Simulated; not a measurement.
# HfO2: a O vacancy

What does a O vacancy do to the electrons of HfO2? The defect is relaxed in a supercell and its densities are compared with the perfect crystal's.

Program: an electronic-structure code. Level of theory: DFT PBE, scalar-relativistic, plane waves, PAW. These are calculated values, not measurements.

**1. The starting structure**

The structure is cubic, space group Fm-3m (No. 225). Conventional cell: a = 5.115 Å, b = 5.115 Å, c = 5.115 Å, α = 90.00°, β = 90.00°, γ = 90.00°. Hf (site symmetry m-3m) is surrounded by 8 O at 2.21 Å. Around O (site symmetry -43m) lie 4 Hf at 2.21 Å.

Coordinates:

```
Hf O
1.0
    -5.11500    5.11500    0.00000
     0.00000    5.11500    5.11500
     2.55750    7.67250   -5.11500
Hf O
12 24
Direct
  0.00000 0.00000 0.00000
  0.66667 0.33333 0.33333
  0.33333 0.66667 0.66667
  0.50000 0.50000 0.00000
  0.16667 0.83333 0.33333
  0.83333 0.16667 0.66667
  0.00000 0.50000 0.00000
  0.66667 0.83333 0.33333
  0.33333 0.16667 0.66667
  0.50000 0.00000 0.00000
  0.16667 0.33333 0.33333
  0.83333 0.66667 0.66667
  0.79167 0.33333 0.08333
  0.45833 0.66667 0.41667
  0.12500 0.00000 0.75000
  0.29167 0.83333 0.08333
  0.95833 0.16667 0.41667
  0.62500 0.50000 0.75000
  0.79167 0.83333 0.08333
  0.45833 0.16667 0.41667
  0.12500 0.50000 0.75000
  0.29167 0.33333 0.08333
  0.95833 0.66667 0.41667
  0.62500 0.00000 0.75000
  0.37500 0.00000 0.25000
  0.04167 0.33333 0.58333
  0.70833 0.66667 0.91667
  0.87500 0.50000 0.25000
  0.54167 0.83333 0.58333
  0.20833 0.16667 0.91667
  0.37500 0.50000 0.25000
  0.04167 0.83333 0.58333
  0.70833 0.16667 0.91667
  0.87500 0.00000 0.25000
  0.54167 0.33333 0.58333
  0.20833 0.66667 0.91667
```

The runs take a perfect supercell of 36 atoms; the defect goes to fractional position (0.792, 0.333, 0.083).

**2. The perfect supercell**

The input, input.yaml:

```yaml
crystal:
  lattice:
    - [-5.115, 5.115, 0.0]
    - [0.0, 5.115, 5.115]
    - [2.5575, 7.6725, -5.115]
  atoms:
    - { symbol: Hf, position: [0.0, 0.0, 0.0] }
    - { symbol: Hf, position: [0.666667, 0.333333, 0.333333] }
    - { symbol: Hf, position: [0.333333, 0.666667, 0.666667] }
    - { symbol: Hf, position: [0.5, 0.5, 0.0] }
    - { symbol: Hf, position: [0.166667, 0.833333, 0.333333] }
    - { symbol: Hf, position: [0.833333, 0.166667, 0.666667] }
    - { symbol: Hf, position: [0.0, 0.5, 0.0] }
    - { symbol: Hf, position: [0.666667, 0.833333, 0.333333] }
    - { symbol: Hf, position: [0.333333, 0.166667, 0.666667] }
    - { symbol: Hf, position: [0.5, 0.0, 0.0] }
    - { symbol: Hf, position: [0.166667, 0.333333, 0.333333] }
    - { symbol: Hf, position: [0.833333, 0.666667, 0.666667] }
    - { symbol: O, position: [0.791667, 0.333333, 0.083333] }
    - { symbol: O, position: [0.458333, 0.666667, 0.416667] }
    - { symbol: O, position: [0.125, 0.0, 0.75] }
    - { symbol: O, position: [0.291667, 0.833333, 0.083333] }
    - { symbol: O, position: [0.958333, 0.166667, 0.416667] }
    - { symbol: O, position: [0.625, 0.5, 0.75] }
    - { symbol: O, position: [0.791667, 0.833333, 0.083333] }
    - { symbol: O, position: [0.458333, 0.166667, 0.416667] }
    - { symbol: O, position: [0.125, 0.5, 0.75] }
    - { symbol: O, position: [0.291667, 0.333333, 0.083333] }
    - { symbol: O, position: [0.958333, 0.666667, 0.416667] }
    - { symbol: O, position: [0.625, 0.0, 0.75] }
    - { symbol: O, position: [0.375, 0.0, 0.25] }
    - { symbol: O, position: [0.041667, 0.333333, 0.583333] }
    - { symbol: O, position: [0.708333, 0.666667, 0.916667] }
    - { symbol: O, position: [0.875, 0.5, 0.25] }
    - { symbol: O, position: [0.541667, 0.833333, 0.583333] }
    - { symbol: O, position: [0.208333, 0.166667, 0.916667] }
    - { symbol: O, position: [0.375, 0.5, 0.25] }
    - { symbol: O, position: [0.041667, 0.833333, 0.583333] }
    - { symbol: O, position: [0.708333, 0.166667, 0.916667] }
    - { symbol: O, position: [0.875, 0.0, 0.25] }
    - { symbol: O, position: [0.541667, 0.333333, 0.583333] }
    - { symbol: O, position: [0.208333, 0.666667, 0.916667] }
basis:
  ecutwfc: 420
  fft_grid_basis: typed
kpoints:
  mp_grid: { grid: [2, 2, 2] }
hamiltonian:
  xc: pbe
  pseudopotentials: { kind: paw }
scf:
  occupations: { method: gaussian, width: 0.05 }
output:
  forces: true
  stress: false
  eigenvalues: true
  bader: false
  write_density: true
  volumetric_format: npy
```

The run is started by

```
$ dft run input.yaml --threads 4 --pin off --max-ram 10240MiB --backend cpu --events-out ev --progress --plain --runs-dir out
```

Standard output, cut to the lines that bear on the results:

```text
Warning: the atoms were moved onto the symmetric positions of the space group found under crystal.symmetry.tolerance 1.0e-5 (fractional; no operation is sought that the atoms, as they stand in a round, miss by more than twice it, and no atom is moved by as much as it), and the run uses [...]
Warning: RAYON_NUM_THREADS=4 ignored (pool sized by the plan → 4); use --threads N
[...]
Pseudopotentials: kind: paw
Pseudopotential: Hf, paw, valence charge 26, recommended cutoff 420 eV (normal), Hf.paw
Pseudopotential: O, paw, valence charge 6, recommended cutoff 420 eV (normal), O.paw
Functional definition: PBE
[...]
Crystal: 36 atoms, lattice volume = 401.475 Å³
Basis set: ecut = 420 eV, 7857 PW (Γ), exchange–correlation on 100×100×128 points (8 copies of the dense FFT grid, shifted against one another)
[...]
SCF iter   1: F=—  HF=-202336.879085 eV  |F-HF|=—  |Δ(HF+E_count)|=         —  Δρ=2.33e-3  dr2=1.57e-2  ethr=1.77e-3  ⟨swp⟩=5.3  Hψ=5219  notcnv=0  defer=58
[...]
SCF iter   7: F=-202336.888793 eV  HF=-202336.888793 eV  |F-HF|=2.94e-8  |Δ(HF+E_count)|=   2.90e-6  Δρ=3.38e-6  dr2=2.23e-8  ethr=2.19e-11  ⟨swp⟩=7.8  Hψ=7944  notcnv=0
[...]
SCF converged after 7 iterations
Free energy (F): -202336.888793 eV
[...]
E sigma→0 (E₀):  -202336.888793 eV
Fermi energy:    17.385146 eV
[...]
--- Forces (eV/Å), atoms counted from 1 ---
  atom   1  Hf    -0.00000000     0.00000000     0.00000000
  atom   2  Hf    -0.00000000     0.00000000     0.00000000
  atom   3  Hf     0.00000000    -0.00000000     0.00000000
  atom   4  Hf    -0.00000000    -0.00000000     0.00000000
  atom   5  Hf     0.00000000    -0.00000000     0.00000000
  atom   6  Hf    -0.00000000     0.00000000     0.00000000
  atom   7  Hf    -0.00000000     0.00000000     0.00000000
  atom   8  Hf    -0.00000000     0.00000000     0.00000000
[...]
--- Band table (eV; the first three rows and the last of 6) ---
[...]
```

Wall time 19 s (4 threads of Arm Neoverse N1, shared host); peak memory 2.3 GiB.

**3. Relaxing the defect cell**


The input, input.yaml:

```yaml
crystal:
  lattice:
    - [-5.115, 5.115, 0.0]
    - [0.0, 5.115, 5.115]
    - [2.5575, 7.6725, -5.115]
  atoms:
    - { symbol: Hf, position: [-0.0043996013, 0.0077728848, 0.0023895748], spin: 0.5 }
    - { symbol: Hf, position: [0.6728879051, 0.3269319338, 0.3333668989], spin: 0.5 }
    - { symbol: Hf, position: [0.333333, 0.666667, 0.666667] }
    - { symbol: Hf, position: [0.4925777744, 0.503358868, 0.0053641359], spin: 0.5 }
    - { symbol: Hf, position: [0.166667, 0.833333, 0.333333] }
    - { symbol: Hf, position: [0.833333, 0.166667, 0.666667] }
    - { symbol: Hf, position: [-0.0041822997, 0.5016162636, -0.0052046248], spin: 0.5 }
    - { symbol: Hf, position: [0.666667, 0.833333, 0.333333] }
    - { symbol: Hf, position: [0.333333, 0.166667, 0.666667] }
    - { symbol: Hf, position: [0.5, 0.0, 0.0] }
    - { symbol: Hf, position: [0.166667, 0.333333, 0.333333] }
    - { symbol: Hf, position: [0.833333, 0.666667, 0.666667] }
    - { symbol: O, position: [0.458333, 0.666667, 0.416667] }
    - { symbol: O, position: [0.125, 0.0, 0.75] }
    - { symbol: O, position: [0.291667, 0.833333, 0.083333] }
    - { symbol: O, position: [0.958333, 0.166667, 0.416667] }
    - { symbol: O, position: [0.625, 0.5, 0.75] }
    - { symbol: O, position: [0.791667, 0.833333, 0.083333] }
    - { symbol: O, position: [0.458333, 0.166667, 0.416667] }
    - { symbol: O, position: [0.125, 0.5, 0.75] }
    - { symbol: O, position: [0.291667, 0.333333, 0.083333] }
    - { symbol: O, position: [0.958333, 0.666667, 0.416667] }
    - { symbol: O, position: [0.625, 0.0, 0.75] }
    - { symbol: O, position: [0.375, 0.0, 0.25] }
    - { symbol: O, position: [0.041667, 0.333333, 0.583333] }
    - { symbol: O, position: [0.7000908778, 0.6704310867, 0.9234678305] }
    - { symbol: O, position: [0.8685985071, 0.5020219372, 0.2524680713] }
    - { symbol: O, position: [0.541667, 0.833333, 0.583333] }
    - { symbol: O, position: [0.2077177846, 0.1701424895, 0.9141151669] }
    - { symbol: O, position: [0.3793826898, 0.4981956543, 0.2515226896] }
    - { symbol: O, position: [0.041667, 0.833333, 0.583333] }
    - { symbol: O, position: [0.7102091176, 0.1691387938, 0.918217646] }
    - { symbol: O, position: [0.8809913859, -0.0050761254, 0.2488533642] }
    - { symbol: O, position: [0.541667, 0.333333, 0.583333] }
    - { symbol: O, position: [0.208333, 0.666667, 0.916667] }
magnetization:
  spin_polarized: true
basis:
  ecutwfc: 420
  fft_grid_basis: typed
kpoints:
  mp_grid: { grid: [2, 2, 2] }
hamiltonian:
  xc: pbe
  pseudopotentials: { kind: paw }
scf:
  occupations: { method: gaussian, width: 0.05 }
output:
  forces: true
  stress: false
  eigenvalues: false
  bader: false
  write_density: false
  volumetric_format: npy
  populations: true
relax:
  adjacent_minimum: "off"
  max_steps: 30
  f_tol: 0.05
```

The run is started by

```
$ dft run input.yaml --threads 4 --pin off --max-ram 10240MiB --backend cpu --events-out ev --progress --plain --runs-dir out
```

Standard output, cut to the lines that bear on the results:

```text
settings of this run that can trade accuracy for cost: output.eigenvalues: false. Do not mix this run's numbers with those of runs without the same settings; the input reference describes each key
Warning: RAYON_NUM_THREADS=4 ignored (pool sized by the plan → 4); use --threads N
[...]
[... 4 set-up lines as earlier in the session ...]
[...]
Crystal: 35 atoms, lattice volume = 401.475 Å³
[...]
WARN: the starting moments were not kept: the SCF closed with an absolute magnetisation of 3.1e-4 μB, where they sum to 2 μB in size (4 sites). That is at most 0.1 of that sum. Measured as dr2_m measures the in/out step, that magnetisation stands 4.0e-9 eV from none, at or under the [...]
    22      O      6.6827    -0.0000
    23      O      6.6700    -0.0000
    24      O      6.6746    -0.0000
    25      O      6.6639    -0.0000
    26      O      6.6649     0.0000
    27      O      6.6744    -0.0000
    28      O      6.6632     0.0000
    29      O      6.6651     0.0000
    30      O      6.6743     0.0000
    31      O      6.6633     0.0000
    32      O      6.6649     0.0000
    33      O      6.6811     0.0000
    34      O      6.6910     0.0000
  spilling = 0.002595 (of n_electrons = 450.000000)
settings of this run that can trade accuracy for cost: output.eigenvalues: false. Do not mix this run's numbers with those of runs without the same settings; the input reference describes each key
```

Run time: 12 min. Hardware: 4 threads of Arm Neoverse N1, shared host; peak memory 2.9 GiB.

```tsv
step	energy from step 1 (eV)	largest force component (eV/Å)
1	0.000	0.712
2	-0.112	0.594
3	-0.271	0.154
4	-0.368	0.225
5	-0.457	0.942
6	-1.116	0.622
7	-1.312	0.294
8	-1.351	0.172
9	-1.361	0.095
10	-1.365	0.031
11	-1.365	0.031
```

(Continued in part 2 of 4.)
